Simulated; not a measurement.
# Ti²⁺ in [Ar] 3d2: an all-electron calculation

Aim: the levels, the sizes of the orbitals and the parts of the energy of the titanium ion Ti2+.

Program: a radial shooting solver on a logarithmic mesh, Libxc functionals. Level of theory: scalar-relativistic Kohn-Sham, exchange-only LDA, spin-polarised, spherical densities, finite nucleus; open shells are filled with parallel spins first. These are calculated values, not measurements, unless marked.

**1. Starting point**

- element: titanium (Z = 22)
- charge: +2
- electrons: 20
- configuration: [Ar] 3d2
- nuclear rms radius: 3.5921 fm

The outer shells:

Ti²⁺
```
[Ar] core
3d [↑ ][↑ ][  ][  ][  ]
```

**2. The run**

The run's settings:

```text
Z 22
configuration [Ar] 3d2 4s0 4p0 4d0 4f0
relativity scalar-relativistic
functional lda,
spin polarised
nucleus finite rms 3.5921 fm
c 137.035999084
```

**Question.** What will this run give?

**Answer**, as computed:

```
                        quantity                   value
                    total energy      -849.27245 hartree
exchange-correlation share of it                  4.47 %
                            −T/E                  1.0093
          highest occupied level       3d up, -19.379 eV
    most extended occupied level  3d up, <r> = 1.44 bohr
 radius at density 0.001 e/bohr³               3.17 bohr
    maxima of the radial density                       3
         ionisation energy, NIST        27.492 (exp.) eV
```

**Reading.** The radial density shows 3 maxima for 3 occupied principal shells. −T/E is 1.009: with relativity the kinetic term as defined here no longer equals −E. The top level binds by 19.379 eV, 70 % of the NIST ionisation energy of 27.492 eV; the potential of a semilocal functional falls off too fast, so its top eigenvalue is too shallow. Open shells are spherical and high-spin; term and fine-structure splittings are not resolved.

**Sources of the measured values.**

From NIST: ionisation energy of Ti²⁺ 27.4917 eV.

The run behind this took 0.18 s on one thread (processor not recorded).
